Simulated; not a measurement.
# KLuO3 (Pm-3m): settings compared, part 2 of 2

## Step 4: Band structure, r2SCAN

File input.yaml:

```yaml
crystal:
  lattice:
    - [4.375635, 0.0, 0.0]
    - [0.0, 4.375635, 0.0]
    - [0.0, 0.0, 4.375635]
  atoms:
    - { symbol: Lu, position: [0.5, 0.5, 0.5] }
    - { symbol: K, position: [0.0, 0.0, 0.0] }
    - { symbol: O, position: [0.0, 0.5, 0.5] }
    - { symbol: O, position: [0.5, 0.0, 0.5] }
    - { symbol: O, position: [0.5, 0.5, 0.0] }
hamiltonian:
  xc: r2scan
  pseudopotentials: { kind: paw }
kpoints:
  mp_grid: { grid: [5, 5, 5] }
  band_path:
    path:
      - [[0.0, 0.0, 0.0], [0.0, 0.5, 0.0], [0.5, 0.5, 0.0], [0.0, 0.0, 0.0], [0.5, 0.5, 0.5], [0.0, 0.5, 0.0]]
      - [[0.5, 0.5, 0.0], [0.5, 0.5, 0.5]]
    npoints: 14
scf:
  occupations: { method: fermi_dirac, width: 0.05 }
  n_extra_bands: 12
output:
  forces: true
  stress: true
  eigenvalues: true
  fatbands: false
```

Potentials or basis: built-in PAW.

The run is started by

```sh
$ dft run input.yaml --threads 2 --pin off --max-ram 5632MiB --backend cpu --events-out ev --progress --plain --runs-dir out
```

Output:

```text
Warning: RAYON_NUM_THREADS=2 ignored (pool sized by the plan → 2); use --threads N
scf.n_extra_bands = 12 over 26 filled bands (N_el = 52.0): the run solves 38 bands
Engine: dft, aarch64-unknown-linux-gnu
Pseudopotentials: kind: paw
Pseudopotential: Lu, paw, valence charge 25, recommended cutoff 500 eV (meta_gga), Lu.paw
Pseudopotential: K, paw, valence charge 9, recommended cutoff 500 eV (meta_gga), K.paw
Pseudopotential: O, paw, valence charge 6, recommended cutoff 500 eV (meta_gga), O.paw
Functional definition: r2SCAN
  parameter k0 = 0.174
  parameter k1 = 0.065
  parameter a1 = 4.9479
  exchange = r2scan_x(k0 = k0, k1 = k1, a1 = a1)
  correlation = r2scan_c
Crystal: 5 atoms, lattice volume = 83.777 Å³
Basis set: ecut = 500 eV, 2103 PW (Γ), exchange–correlation on 128×128×128 points (64 copies of the dense FFT grid, shifted against one another)
Bands: 38, of which v1, the nominal top of the filled ones, is band 26 counted from 1 (25 counted from 0)
Symmetry: 48 space group operations
Space group: Pm-3m (ITA 221), of the structure as read, at distance tolerance 4.4e-5 Å
k-points: 10 of 125
Non-local potential: Lu, projectors of the file, l = 0: 3, l = 1: 2, l = 2: 2, l = 3: 3
Non-local potential: K, projectors of the file, l = 0: 3, l = 1: 2, l = 2: 2
Non-local potential: O, projectors of the file, l = 0: 2, l = 1: 2, l = 2: 1
PAW form: soft (Blöchl's): semilocal exchange-correlation on the pseudo side does not see the compensation charge
PAW frozen core: Lu, regenerated for the run's functional (the file was generated under x = pbe(κ = 0.804, μ = 0.2195149727645171), c = pbe(β = 0.06672455060314922))
PAW frozen core: K, regenerated for the run's functional (the file was generated under x = pbe(κ = 0.804, μ = 0.2195149727645171), c = pbe(β = 0.06672455060314922))
PAW frozen core: O, regenerated for the run's functional (the file was generated under x = pbe(κ = 0.804, μ = 0.2195149727645171), c = pbe(β = 0.06672455060314922))
PAW one-centre angular grid: Lu, 974 points (default); XC on 160 Gauss nodes
PAW one-centre angular grid: K, 302 points (default); XC on 160 Gauss nodes
[... 17 lines left out ...]
SCF 1 converged in 12 iterations: F = -17994.105329 eV  dr2 = 2.42e-8
NSCF: frozen V_eff on 86 k-points
SCF converged after 12 iterations
Free energy (F): -17994.105329 eV
Harris-Foulkes:  -17994.105329 eV  (|F-HF|=3.85e-8)
Internal energy: -17994.041001 eV  (E = F + TS)
E sigma→0 (E₀):  -17994.073165 eV
Entropy (-TS):   -0.064328 eV (-12.866 meV/atom)
Fermi energy:    5.084077 eV
--- Per-component energies (eV) ---
  E_band       = -264.376629
  E_kinetic    = 1197.444817
  E_local      = -9613.641326  (includes V_loc(G=0)·N_el)
  E_nonlocal   = 713.370261
  E_hartree    = 3972.882184
  E_xc         = -568.531068
  E_vxc        = -796.868534  (∫ρ·V_xc dr)
  E_paw        = -8642.277191  (= ΣΔE_a)
  E_vpaw       = 240.703818  (= ΣTr[D̂ρ^β])
  E_aug_tail   = 0.002870  (compensation charges beyond the density's cutoff)
  E_vtau       = 48.830864  (kinetic-family band-sum trace: ∫τ·v_τ [+ j·A + Jᵃ·Aᵃ] dr)
  E_ewald      = -5053.677063
  E_core_change = 0.385515  (= ΣΔE_core)
  E_smearing   = -0.064328  (= −TS)
  E_closure    = -0.000000  (closes the sum)
  Σ components = -17994.105329   (vs F -17994.105329, Δ=0.00e0)
--- Forces (eV/Å), atoms counted from 1 ---
  atom   1  Lu     0.00000000    -0.00000000     0.00000000
  atom   2  K     -0.00000000    -0.00000000    -0.00000000
  atom   3  O      0.00000000     0.00000000     0.00000000
  atom   4  O      0.00000000    -0.00000000    -0.00000000
  atom   5  O     -0.00000000     0.00000000     0.00000000
  max |Σ_I F_I| component: 1.30e-28 eV/Å
--- Stress (GPa, compression-positive) ---
       -6.006966      -0.000000       0.000000
       -0.000000      -6.006966       0.000000
        0.000000       0.000000      -6.006966
  P = ⅓ Tr σ = -6.0070 GPa (-60.070 kbar)
--- Band table (eV; the first three rows and the last of 10) ---
  k-point 0: bands = ["-49.4823", "-23.3631", "-19.5381", "-19.5381", "-19.5381", "-11.9257", "-11.5158", "-11.5158", "-6.0848", "-6.0848", "-6.0848", "2.7049", "2.7049", "2.7049", "2.9169", "2.9169", "2.9169", "3.0894", "3.8571", "3.8571", "3.8571", "4.8273", "4.8273", "4.8273", "5.3876", "5.3876", "5.3876", "11.3541", "11.9060", "11.9060", "11.9060", "13.7656", "13.7656", "15.9749", "15.9749", "17.0161", "17.0161", "17.0161"]
  k-point 1: bands = ["-49.4821", "-23.3617", "-19.6122", "-19.5368", "-19.5368", "-11.8564", "-11.5129", "-11.3405", "-6.0805", "-6.0805", "-6.0756", "2.6654", "2.7080", "2.7080", "2.9083", "2.9325", "2.9325", "3.0888", "3.5421", "3.8721", "3.8721", "4.6455", "4.6455", "4.7478", "4.7578", "5.3190", "5.3190", "11.9548", "12.0043", "12.4412", "12.4412", "14.0848", "14.1157", "15.9471", "16.7071", "16.7323", "16.9121", "16.9121"]
  k-point 2: bands = ["-49.4818", "-23.3594", "-19.7263", "-19.5347", "-19.5347", "-11.8253", "-11.5080", "-10.9594", "-6.0735", "-6.0735", "-6.0607", "2.4201", "2.7127", "2.7127", "2.8934", "2.9617", "2.9617", "2.9671", "3.0879", "3.9719", "3.9719", "4.1918", "4.2580", "4.2580", "4.6268", "5.2563", "5.2563", "12.1823", "13.2476", "13.4169", "13.4169", "14.2910", "14.7754", "15.8423", "16.2789", "16.5824", "16.5824", "17.3620"]
  k-point 9: bands = ["-49.4806", "-23.3512", "-19.7208", "-19.7202", "-19.7202", "-10.9920", "-10.9420", "-10.9420", "-6.1501", "-6.1501", "-6.1313", "2.0879", "2.5953", "2.5953", "2.9296", "2.9410", "2.9410", "3.0444", "3.0859", "3.1484", "3.1484", "3.2316", "3.2489", "3.2489", "5.2286", "5.2286", "5.2806", "14.1625", "14.4362", "14.4362", "14.9501", "15.1302", "15.1302", "16.4081", "16.9259", "16.9259", "18.2496", "18.9846"]
```

Run time: 10 s. Hardware: 2 threads of Arm Neoverse V1, shared host; peak memory 0.52 GiB.

Results:

- Free energy: -17994.1053 eV
- Pressure: -6.0 GPa
- Band gap on the k mesh: none (metal or under the smearing width)

Levels at the corners of the path, in eV from the Fermi level:
```tsv
point	band 21	band 22	band 23	band 24	band 25	band 26	band 27	band 28	band 29	band 30
Γ	-1.23	-0.26	-0.26	-0.26	0.30	0.30	0.30	6.27	6.82	6.82
X	-1.02	-0.97	-0.97	-0.95	-0.48	0.16	0.16	7.13	8.53	8.53
M	-2.00	-1.13	-1.13	-0.57	-0.57	-0.24	0.23	8.47	8.47	9.44
Γ	-1.23	-0.26	-0.26	-0.26	0.30	0.30	0.30	6.27	6.82	6.82
R	-2.00	-1.98	-1.98	-1.98	0.25	0.25	0.25	9.58	9.58	9.58
X	-1.02	-0.97	-0.97	-0.95	-0.48	0.16	0.16	7.13	8.53	8.53
M	-2.00	-1.13	-1.13	-0.57	-0.57	-0.24	0.23	8.47	8.47	9.44
R	-2.00	-1.98	-1.98	-1.98	0.25	0.25	0.25	9.58	9.58	9.58
```

Caveat: spin-orbit coupling is left out, which moves the levels of the heavy elements; the PAW data sets come from PBE, with cores solved anew for the run's functional, which leaves a small shift of forces and pressure.

## Step 5: Overview

| level | cutoff (eV) | gap on the mesh (eV) | pressure (GPa) |
| --- | --- | --- | --- |
| revPBE | 420 | none | -0.4 |
| BLYP | 420 | none | -0.5 |
| r2SCAN | 500 | none | -6.0 |

Alike in all rows: task band structure; potentials or basis built-in PAW; no spin polarisation; cell as given; k mesh 5 × 5 × 5; smearing fermi-dirac 0.05 eV.

Every run on the cell as given and a fine mesh finds a metal. The pressure there spans -6.0 GPa (r2SCAN) to -0.4 GPa (revPBE); a positive pressure means that this level wants a larger cell, a negative one a smaller.

Caveats: spin-orbit coupling is left out, which moves the levels of the heavy elements; the PAW data sets come from PBE, with cores solved anew for the run's functional, which leaves a small shift of forces and pressure.

Absolute energies hang on the potentials; compare differences alone.
